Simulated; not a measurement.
# Pb2Au: single points about a listed cell, part 2 of 2

Aim: see how energy, forces, stress and gap of Pb2Au answer to moves of single atoms, further strains and shifts, swapped elements, distortions that keep the symmetry. Nothing is relaxed unless a step says so.

DFT PBE, scalar-relativistic, plane waves, PAW. Earlier steps stand in the parts before.

### 5 A distortion that keeps the symmetry

What differs from the listed cell: strain xx, yy, zz, yz, xz, xy = +0.1, +7.8, +3.5, +0.0, +0.0, +0.0 %; atoms moved by 0.03 Å root mean square, at most 0.04 Å.

The input, input.yaml:

```yaml
crystal:
  lattice:
    - [-3.7128880998, 4.0048139476, 2.9574499751]
    - [3.7128880998, -4.0048139476, 2.9574499751]
    - [3.7128880998, 4.0048139476, -2.9574499751]
  atoms:
    - { symbol: Pb, position: [0.1550164324, 0.1612645464, 0.3162809788] }
    - { symbol: Pb, position: [0.6550164324, 0.3387354536, -0.006248114] }
    - { symbol: Pb, position: [0.3449835676, 0.6612645464, 1.006248114] }
    - { symbol: Pb, position: [0.8449835676, 0.8387354536, 0.6837190212] }
    - { symbol: Au, position: [0.75, 0.25, 0.5] }
    - { symbol: Au, position: [0.25, 0.75, 0.5] }
basis:
  ecutwfc: 420
kpoints:
  mp_grid: { grid: [8, 8, 8] }
hamiltonian:
  xc: pbe
scf:
  occupations: { method: gaussian, width: 0.1 }
output:
  forces: true
  stress: true
  eigenvalues: true
  populations: true
```

Log, shortened:

```text
Warning: RAYON_NUM_THREADS=1 ignored (pool sized by the plan → 1); use --threads N
[...]
Pseudopotentials: kind: paw
Pseudopotential: Pb, paw, valence charge 14, recommended cutoff 420 eV (normal), Pb.paw
Pseudopotential: Au, paw, valence charge 19, recommended cutoff 420 eV (normal), Au.paw
Functional definition: PBE
[...]
Crystal: 6 atoms, lattice volume = 175.902 Å³
Basis set: ecut = 420 eV, 3473 PW (Γ), exchange–correlation on 90×90×90 points (8 copies of the dense FFT grid, shifted against one another)
Bands: 57, of which v1, the nominal top of the filled ones, is band 47 counted from 1 (46 counted from 0)
Symmetry: 8 space group operations
Space group: Ibam (ITA 72), of the structure as read, at distance tolerance 5.6e-5 Å
k-points: 95 of 512
[...]
SCF iter   1: F=—  HF=-73924.629395 eV  |F-HF|=—  |Δ(HF+E_count)|=         —  Δρ=1.70e-3  dr2=1.50e-2  ethr=1.77e-3  ⟨swp⟩=9.3  Hψ=23890  notcnv=0  defer=24
[...]
Free energy (F): -73924.629640 eV
[...]
E sigma→0 (E₀):  -73924.623392 eV
Entropy (-TS):   -0.012497 eV (-2.083 meV/atom)
Fermi energy:    11.007592 eV
[...]
--- Forces (eV/Å), atoms counted from 1 ---
  atom   1  Pb     0.04973780     0.12277977    -0.00000000
  atom   2  Pb    -0.04973780     0.12277977     0.00000000
  atom   3  Pb     0.04973780    -0.12277977    -0.00000000
  atom   4  Pb    -0.04973780    -0.12277977     0.00000000
  atom   5  Au    -0.00000000    -0.00000000    -0.00000000
  atom   6  Au     0.00000000     0.00000000     0.00000000
[...]
--- Stress (GPa, compression-positive) ---
       -3.055417       0.000000       0.000000
        0.000000      -4.188584      -0.000000
        0.000000      -0.000000      -4.000966
  P = ⅓ Tr σ = -3.7483 GPa (-37.483 kbar)
--- Band table (eV; the first three rows and the last of 95) ---
[...]
--- Löwdin populations: 6 sites ---
  site symbol       q [e]
     0     Pb     14.0825
     1     Pb     14.0825
     2     Pb     14.0825
     3     Pb     14.0825
     4     Au     18.6828
     5     Au     18.6828
  spilling = 0.003240 (of n_electrons = 94.000000)
```

Run time: 61 s. Hardware: 1 thread of an Arm CPU, shared host; peak memory 0.82 GiB.

Per atom:

| atom | Löwdin electrons |
| --- | --- |
| Pb1 | 14.08 |
| Pb2 | 14.08 |
| Pb3 | 14.08 |
| Pb4 | 14.08 |
| Au5 | 18.68 |
| Au6 | 18.68 |

The Löwdin counts miss 0.30 of the 94 electrons, which the atomic orbitals do not span, so they are no charges.

### 6 Substitution of an element, cell strained: Au → Re, first probe

Against the listed cell: Re takes all sites of Au, and lengths are scaled by 1.021 as a first guess of the size; strain xx, yy, zz, yz, xz, xy = -1.6, -1.6, -1.6, +0.0, +0.0, +0.0 %.

The input, input.yaml:

```yaml
crystal:
  lattice:
    - [-3.727199203, 3.7324287518, 2.8703686212]
    - [3.727199203, -3.7324287518, 2.8703686212]
    - [3.727199203, 3.7324287518, -2.8703686212]
  atoms:
    - { symbol: Pb, position: [0.15965722, 0.15955745, 0.31921467] }
    - { symbol: Pb, position: [0.65965722, 0.34044255, 9.977e-05] }
    - { symbol: Pb, position: [0.34034278, 0.65955745, 0.99990023] }
    - { symbol: Pb, position: [0.84034278, 0.84044255, 0.68078533] }
    - { symbol: Re, position: [0.75, 0.25, 0.5] }
    - { symbol: Re, position: [0.25, 0.75, 0.5] }
basis:
  ecutwfc: 420
kpoints:
  mp_grid: { grid: [4, 4, 4] }
hamiltonian:
  xc: pbe
scf:
  occupations: { method: gaussian, width: 0.1 }
output:
  forces: true
  stress: true
  eigenvalues: true
```

Log, shortened:

```text
[...]
SCF converged after 7 iterations
Free energy (F): -69357.131382 eV
[...]
E sigma→0 (E₀):  -69357.121802 eV
Entropy (-TS):   -0.019160 eV (-3.193 meV/atom)
Fermi energy:    12.304930 eV
[...]
--- Forces (eV/Å), atoms counted from 1 ---
  atom   1  Pb     0.06064759     0.05980960    -0.00000000
  atom   2  Pb    -0.06064759     0.05980960    -0.00000000
  atom   3  Pb     0.06064759    -0.05980960     0.00000000
  atom   4  Pb    -0.06064759    -0.05980960     0.00000000
  atom   5  Re    -0.00000000    -0.00000000     0.00000000
  atom   6  Re     0.00000000     0.00000000    -0.00000000
[...]
--- Stress (GPa, compression-positive) ---
       -7.920615       0.000000       0.000000
        0.000000      -8.005955       0.000000
        0.000000       0.000000     -14.980916
  P = ⅓ Tr σ = -10.3025 GPa (-103.025 kbar)
--- Band table (eV; the first three rows and the last of 18) ---
[...]
```

Wall time 8.8 s (1 thread of an Arm CPU, shared host); peak memory 0.46 GiB.

### 7 One element swapped, cell strained: Au → Re

input.yaml: that of step 6 with these lines changed.

```diff
@@ -15,3 +15,3 @@
 kpoints:
-  mp_grid: { grid: [4, 4, 4] }
+  mp_grid: { grid: [8, 8, 8] }
 hamiltonian:
@@ -24 +24,2 @@
   eigenvalues: true
+  populations: true
```

Log, shortened:

```text
Warning: RAYON_NUM_THREADS=1 ignored (pool sized by the plan → 1); use --threads N
[...]
[... 2 set-up lines as earlier in the session ...]
Pseudopotential: Re, paw, valence charge 15, recommended cutoff 420 eV (normal), Re.paw
[... 1 set-up line as earlier in the session ...]
[...]
Crystal: 6 atoms, lattice volume = 159.725 Å³
Basis set: ecut = 420 eV, 3121 PW (Γ), exchange–correlation on 90×90×90 points (8 copies of the dense FFT grid, shifted against one another)
Bands: 52, of which v1, the nominal top of the filled ones, is band 43 counted from 1 (42 counted from 0)
[... 2 set-up lines as earlier in the session ...]
k-points: 95 of 512
[...]
SCF iter   1: F=—  HF=-69357.028088 eV  |F-HF|=—  |Δ(HF+E_count)|=         —  Δρ=2.41e-3  dr2=5.69e-3  ethr=1.77e-3  ⟨swp⟩=7.9  Hψ=20386  notcnv=0
[...]
Free energy (F): -69357.031813 eV
[...]
E sigma→0 (E₀):  -69357.016740 eV
Entropy (-TS):   -0.030146 eV (-5.024 meV/atom)
Fermi energy:    12.327021 eV
[...]
--- Forces (eV/Å), atoms counted from 1 ---
  atom   1  Pb     0.03758886     0.03613784    -0.00000000
  atom   2  Pb    -0.03758886     0.03613784    -0.00000000
  atom   3  Pb     0.03758886    -0.03613784     0.00000000
  atom   4  Pb    -0.03758886    -0.03613784     0.00000000
  atom   5  Re    -0.00000000    -0.00000000     0.00000000
  atom   6  Re     0.00000000     0.00000000    -0.00000000
[...]
--- Stress (GPa, compression-positive) ---
       -8.390731       0.000000       0.000000
        0.000000      -8.485201       0.000000
        0.000000       0.000000     -13.869234
  P = ⅓ Tr σ = -10.2484 GPa (-102.484 kbar)
--- Band table (eV; the first three rows and the last of 95) ---
[...]
--- Löwdin populations: 6 sites ---
  site symbol       q [e]
     0     Pb     14.0220
     1     Pb     14.0220
     2     Pb     14.0220
     3     Pb     14.0220
     4     Re     14.7896
     5     Re     14.7896
  spilling = 0.003868 (of n_electrons = 86.000000)
```

Run time: 50 s. Hardware: 1 thread of an Arm CPU, shared host; peak memory 0.75 GiB.

Per atom:

| atom | Löwdin electrons |
| --- | --- |
| Pb1 | 14.02 |
| Pb2 | 14.02 |
| Pb3 | 14.02 |
| Pb4 | 14.02 |
| Re5 | 14.79 |
| Re6 | 14.79 |

The Löwdin counts miss 0.33 of the 86 electrons, which the atomic orbitals do not span, so they are no charges.

### 8 A single atom displaced

What differs from the listed cell: atom 6 (Au) moved by 0.38 Å.

The input, input.yaml:

```yaml
crystal:
  lattice:
    - [-3.7106617028, 3.7158680482, 2.8576328593]
    - [3.7106617028, -3.7158680482, 2.8576328593]
    - [3.7106617028, 3.7158680482, -2.8576328593]
  atoms:
    - { symbol: Pb, position: [0.15965722, 0.15955745, 0.31921467] }
    - { symbol: Pb, position: [0.65965722, 0.34044255, 9.977e-05] }
    - { symbol: Pb, position: [0.34034278, 0.65955745, 0.99990023] }
    - { symbol: Pb, position: [0.84034278, 0.84044255, 0.68078533] }
    - { symbol: Au, position: [0.75, 0.25, 0.5] }
    - { symbol: Au, position: [0.2657739103, 0.7053483214, 0.524502077] }
basis:
  ecutwfc: 420
kpoints:
  mp_grid: { grid: [8, 8, 8] }
hamiltonian:
  xc: pbe
scf:
  occupations: { method: gaussian, width: 0.1 }
output:
  forces: true
  stress: true
  eigenvalues: true
```

Log:

```text
Warning: RAYON_NUM_THREADS=1 ignored (pool sized by the plan → 1); use --threads N
Engine: dft, aarch64-unknown-linux-gnu
[... 4 set-up lines as earlier in the session ...]
  parameter kappa = 0.804
  parameter beta = 0.06672455060314922
  exchange = pbe_x(kappa = kappa, mu = beta*pi^2/3)
  correlation = pbe_c(beta = beta)
Crystal: 6 atoms, lattice volume = 157.608 Å³
Basis set: ecut = 420 eV, 3065 PW (Γ), exchange–correlation on 80×80×80 points (8 copies of the dense FFT grid, shifted against one another)
Bands: 57, of which v1, the nominal top of the filled ones, is band 47 counted from 1 (46 counted from 0)
Symmetry: 1 space group operations
Space group: P1 (ITA 1), of the structure as read, at distance tolerance 5.4e-5 Å
k-points: 260 of 512 (time reversal used)
Non-local potential: Pb, projectors of the file, l = 0: 2, l = 1: 2, l = 2: 2, l = 3: 2
Non-local potential: Au, projectors of the file, l = 0: 3, l = 1: 2, l = 2: 2, l = 3: 1
PAW form: soft (Blöchl's): semilocal exchange-correlation on the pseudo side does not see the compensation charge
PAW one-centre angular grid: Pb, 590 points (default); XC on 64 Gauss nodes
PAW one-centre angular grid: Au, 590 points (default); XC on 64 Gauss nodes
Initial density: superposition of atomic densities (neutral atoms: chi_scale 0, normalization atom), corrected by the library's trained network
Initial wavefunctions: pseudopotential atomic-orbital guess
Functional: x = pbe(κ = 0.804, μ = 0.2195149727645171), c = pbe(β = 0.06672455060314922)
SCF iter   1: F=—  HF=-73924.594575 eV  |F-HF|=—  |Δ(HF+E_count)|=         —  Δρ=1.66e-3  dr2=1.01e-2  ethr=1.77e-3  ⟨swp⟩=7.8  Hψ=59516  notcnv=0
preconditioner: auto → Kerker (q_TF=auto, 2.503 Å⁻¹)  [metal: Δε(μ)=0.005 eV  Ē_g=14.248 eV  σ=0.100 eV  W_gap=0.03  n_scr=38 (ndim 8)  ℏωp=26.1 eV  f_vac=0.000  D(μ)=2.38/eV (n_scr^D=12)]
SCF iter   2: F=—  HF=-73924.595389 eV  |F-HF|=—  |Δ(HF+E_count)|=   8.15e-4  Δρ=9.52e-4  dr2=3.65e-3  ethr=1.08e-5  ⟨swp⟩=3.2  Hψ=36688  notcnv=0  defer=49
SCF iter   3: F=—  HF=-73924.595048 eV  |F-HF|=—  |Δ(HF+E_count)|=   3.41e-4  Δρ=2.86e-4  dr2=4.95e-4  ethr=3.89e-6  ⟨swp⟩=3.2  Hψ=28317  notcnv=0  defer=32
iter 4 solved again at ethr=2.90e-8 eV; its pass at ethr=5.27e-7 eV (dr2=2.73e-5 eV) is discarded
SCF iter   4: F=—  HF=-73924.594999 eV  |F-HF|=—  |Δ(HF+E_count)|=   4.92e-5  Δρ=1.10e-4  dr2=2.83e-5  ethr=2.90e-8  ⟨swp⟩=3.3  Hψ=61519  notcnv=0  defer=9
SCF iter   5: F=—  HF=-73924.594998 eV  |F-HF|=—  |Δ(HF+E_count)|=   2.68e-7  Δρ=3.81e-5  dr2=4.05e-6  ethr=2.90e-8  ⟨swp⟩=3.0  Hψ=31324  notcnv=0  defer=5
SCF iter   6: F=—  HF=-73924.594998 eV  |F-HF|=—  |Δ(HF+E_count)|=   5.68e-7  Δρ=9.41e-6  dr2=1.88e-7  ethr=4.31e-9  ⟨swp⟩=3.3  Hψ=31787  notcnv=0  defer=3
```

Run time: 4.8 min. Hardware: 1 thread of an Arm CPU, shared host.

It was stopped at the time limit.

### 9 All points side by side

This closing draws on all 2 parts.

| step | case | energy (meV/atom) | pressure (GPa) | largest force (eV/Å) | gap on the mesh (eV) |
| --- | --- | --- | --- | --- | --- |
|  | listed cell | 0 | 1.7 | 0.07 | 0.00 |
| 3 | a change within the space group | +39.2 | 3.9 | 0.75 | 0.00 |
| 4 | a distortion of lower symmetry | +74.1 | -1.5 | 0.50 | 0.00 |
| 5 | a distortion that keeps the symmetry | +31.9 | -3.7 | 0.13 | 0.00 |
| 7 | one element swapped, cell strained: Au → Re | n/a | -10.2 | 0.05 | 0.00 |
| 8 | a single atom displaced | timeout |  |  |  |

Energies are counted from the listed cell, with the smearing taken to zero. Other atoms or functionals have another zero of energy (n/a). A gap of 0.00 means none on the mesh at this level.

In words: At the listed geometry the pressure is 1.7 GPa and the largest force 0.07 eV/Å: not this functional's equilibrium. The comparable points lie above the listed cell. The costliest is step 4, at 74 meV/atom. Among the distorted cells of the listed formula and level the largest force, 0.75 eV/Å, comes in step 3, shared by 4 atoms. The distorted cells of the listed formula and level show no gap on the mesh. The runs treat Au, Pb, Re without spin-orbit coupling.
